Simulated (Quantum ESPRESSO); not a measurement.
TeAs, 2 atoms in the cell. The structure is cubic, space group Fm-3m (No. 225). Conventional cell: a = 5.935 Å, b = 5.935 Å, c = 5.935 Å, α = 90.00°, β = 90.00°, γ = 90.00°. Te (site symmetry m-3m) is surrounded by 6 As at 2.97 Å. Around As (site symmetry m-3m) lie 6 Te at 2.97 Å. The cell comes from a database or a generator and needn't be the stable form of this composition.

- Program: Quantum ESPRESSO 7.5
- Task: phonons
- Functional: PBEsol
- Potentials or basis: PseudoDojo 0.4.1 SR PBEsol standard
- Cutoff: 1143 eV
- Density cutoff: 4572 eV
- k mesh: 8 × 8 × 8
- Occupations: cold, width 0.2 eV
- Spin: no spin polarisation
- Target pressure: 10 GPa
- Mixing beta: 0.5
- Most SCF iterations: 120
- SCF threshold: 4e-10 Ry

Potentials or basis: PseudoDojo 0.4.1 SR PBEsol standard.

Command:

```bash
$ OMP_NUM_THREADS=1 mpirun -n 4 pw.x -nk 4 -in pw.in > pw.out
$ OMP_NUM_THREADS=1 mpirun -n 4 pw.x -nk 4 -in relax.in > relax.out
$ OMP_NUM_THREADS=1 mpirun -n 4 pw.x -nk 4 -in scf2.in > scf2.out
$ OMP_NUM_THREADS=1 mpirun -n 4 ph.x -nk 4 -in ph.in > ph.out
$ OMP_NUM_THREADS=1 mpirun -n 1 dynmat.x -in dynmat.in > dynmat.out
```

Hardware: 4 MPI ranks on Intel(R) Xeon(R) Platinum 8259CL CPU @ 2.50GHz (Skylake/Cascade Lake), with other jobs on the host.

Q: How long does it take, and how much memory?

A: It took 6.2 min on 4 MPI ranks on Intel(R) Xeon(R) Platinum 8259CL CPU @ 2.50GHz (Skylake/Cascade Lake), on a shared host, peak memory 0.48 GiB a rank. Counts: scf iterations 58, k pools 4, bands 23, ion steps 6, k points 29, g dense 36661.
